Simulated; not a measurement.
# Si3N4 (Fd-3m): projected density of states in Python

Wanted for Si3N4 (Fd-3m): a projected density of states.

A COD entry behind a cell of this session may itself be a prediction, so a difference from it is no test against experiment.

Program: the Python package of the program. Level of theory: DFT PBE, plane waves, PAW. These are calculated values, not measurements.

**Experimental background.**

“Photoluminescence and electronic transitions in cubic silicon nitride”, 2016, pmc:4698759 quotes, for a powder of Si3N4: band gap 4.3 ± 0.25 eV (optical).

The runs below are set against these values where they give the same quantity.

### 1 The structure

Symmetry: Fd-3m, No. 227, cubic system. The conventional cell has a = 7.676 Å, b = 7.676 Å, c = 7.676 Å, α = 90.00°, β = 90.00°, γ = 90.00°. Si (site symmetry -3m) is surrounded by 6 N at 1.86 Å. Si (site symmetry -43m) is surrounded by 4 N at 1.76 Å. N (site symmetry 3m) has 4 Si at 1.76 to 1.86 Å in its first shell of neighbours.

No structure file is read: the coordinates are typed or built in the script.

### 2 The script

Input file pdos_si3n4.py:

```python
import warnings

import dft as az
import numpy as np

warnings.simplefilter("ignore", az.DeckWarning)

lattice = az.Lattice.of(
    [0.0, 3.83825, 3.83825],
    [3.83825, 0.0, 3.83825],
    [3.83825, 3.83825, 0.0],
)
sites = [
    ("Si", [0.625, 0.625, 0.625]),
    ("Si", [0.125, 0.625, 0.625]),
    ("Si", [0.625, 0.625, 0.125]),
    ("Si", [0.625, 0.125, 0.625]),
    ("Si", [0.0, 0.0, 0.0]),
    ("Si", [0.25, 0.25, 0.25]),
    ("N", [0.3824, 0.3824, 0.3824]),
    ("N", [0.3972, 0.8676, 0.8676]),
    ("N", [0.3824, 0.3824, 0.8528]),
    ("N", [0.8676, 0.3972, 0.8676]),
    ("N", [0.8528, 0.3824, 0.3824]),
    ("N", [0.8676, 0.8676, 0.8676]),
    ("N", [0.3824, 0.8528, 0.3824]),
    ("N", [0.8676, 0.8676, 0.3972]),
]
cell = az.Crystal(lattice=lattice)
for symbol, position in sites:
    cell = cell.atom(symbol, position)

base = cell.calculation()
base = base.functional("pbe").basis(41 * az.Ry)
base = base.kpoints(6).occupations("fixed")
base = base.scf(extra_bands=34)
base = base.density_of_states(projected=True, energy_step=0.05)
def show(event):
    row = event["data"]
    if event["event"] == "scf_iter" and row.get("harris_foulkes_ev") is not None:
        print(f"  iteration {row['iter']:3d}  Harris-Foulkes {row['harris_foulkes_ev']:.5f} eV  residual {row['dr2_ev']:.2e}")


res = base.session().plan().execute(on_event=show)
data = res.report

dos = res.density_of_states()
energy = np.asarray(dos.energies_ev) - dos.fermi_ev
curves = {}
for site in res.projected_density_of_states().sites:
    for shell in site.shells:
        weight = sum(np.sum(curve.g_bin_mean_per_ev, axis=0) for curve in shell.curves)
        name = f"{site.species} {shell.label}"
        curves[name] = curves.get(name, 0) + weight

print("E-EF   " + " ".join(f"{name:>8s}" for name in curves))
for e in np.arange(-8, 6 + 0.1, 0.5):
    print(f"{e:5.1f}  " + " ".join(f"{np.interp(e, energy, g):8.3f}" for g in curves.values()))
```

### 3 The run

Started as:

```bash
python pdos_si3n4.py
```

The program printed:

```text
  iteration   1  Harris-Foulkes -6899.63047 eV  residual 3.26e-02
  iteration   2  Harris-Foulkes -6899.62143 eV  residual 4.53e-03
  iteration   3  Harris-Foulkes -6899.62114 eV  residual 1.95e-04
  iteration   4  Harris-Foulkes -6899.62121 eV  residual 2.73e-05
  iteration   5  Harris-Foulkes -6899.62131 eV  residual 5.30e-07
  iteration   6  Harris-Foulkes -6899.62131 eV  residual 1.80e-08
E-EF      Si 3S    Si 3P     N 2S     N 2P
 -8.0     0.971    0.556    0.327    2.779
 -7.5     0.685    0.512    0.361    2.351
 -7.0     0.133    0.505    0.122    1.304
 -6.5     0.364    1.219    0.377    3.483
 -6.0     0.137    0.532    0.210    1.595
 -5.5     0.192    0.591    0.146    1.859
 -5.0     0.353    1.111    0.357    3.714
 -4.5     0.188    1.942    0.402    5.798
 -4.0     0.170    0.736    0.181    2.873
 -3.5     0.129    0.900    0.258    3.885
 -3.0     0.111    0.943    0.206    4.293
 -2.5     0.067    0.452    0.129    2.964
 -2.0     0.159    0.878    0.171    6.158
 -1.5     0.051    0.328    0.109    3.731
 -1.0     0.027    0.414    0.081    6.012
 -0.5     0.018    0.217    0.053    6.283
  0.0     0.000    0.004    0.000    0.075
  0.5     0.000    0.000    0.000    0.000
  1.0     0.000    0.000    0.000    0.000
  1.5     0.000    0.000    0.000    0.000
  2.0     0.000    0.000    0.000    0.000
  2.5     0.000    0.000    0.000    0.000
  3.0     0.000    0.000    0.000    0.000
  3.5     0.000    0.000    0.000    0.000
  4.0     0.120    0.186    0.059    0.033
  4.5     0.219    0.372    0.109    0.080
  5.0     0.331    0.637    0.173    0.148
  5.5     0.436    0.978    0.248    0.254
  6.0     0.446    1.657    0.357    0.407
```

Run time: 14 s. Hardware: 1 thread of Arm Neoverse V1, shared host; peak memory 0.51 GiB.

### 4 The run's own record

From the engine's report, whether the script printed it or not:

| item | value |
| --- | --- |
| SCF cycles in all | 6 |
| k-points solved | 16 |
| plane waves | 3383 |
| bands | 66 |
| valence electrons | 64 |
| free energy (eV) | -6899.62131 |
| Fermi level (eV) | 11.638 |
| lowest empty less highest filled level on the mesh, by band count (eV) | 3.521 |

### 5 The density of states that the run wrote

From dos.tsv among the run's results, states per cell in windows of 2 eV from the Fermi level (on a coarse mesh the curve is spiky, and it ends where the bands solved end):

| from | to | states |
| --- | --- | --- |
| -10 | -8 | 4.69 |
| -8 | -6 | 8.68 |
| -6 | -4 | 8.75 |
| -4 | -2 | 12.62 |
| -2 | 0 | 13.15 |
| 0 | 2 | 0.00 |
| 2 | 4 | 0.08 |
| 4 | 6 | 3.16 |
| 6 | 8 | 6.62 |

### 6 Summary of results

```
       quantity                              value
    free energy  -6899.6213 eV (-492.8301 eV/atom)
gap on the mesh                            3.52 eV
```

On the mesh the gap is 3.52 eV; the true edges may lie between its points. Measured gap of Si3N4: 4.3 eV (optical; powder; quoted in “Photoluminescence and electronic transitions in cubic silicon nitride”, 2016, pmc:4698759). This calculation gives 3.52 eV (-18.1 %). 2 values of this kind are on record (4.3 to 4.8 eV); this one was drawn at random, those with a stated uncertainty first. Semilocal functionals underestimate gaps, which is the main cause of such a shortfall; excitons and temperature, left out, lower measured gaps and so can't explain it. Caveats:
- The Fermi level of a run with fixed occupations marks the highest occupied state on its mesh, not mid-gap.
- The crystal has a gap of about 3.52 eV on the mesh; bins of finite width blur the band edges.
- Curves are summed over the cell's atoms. Only shells that the potentials hold have channels, so projections don't add up to the total, least of all where a shell is missing (p of most metals); heights and places of peaks move with the mesh.
- The density of states is complete only as far up as bands were computed.
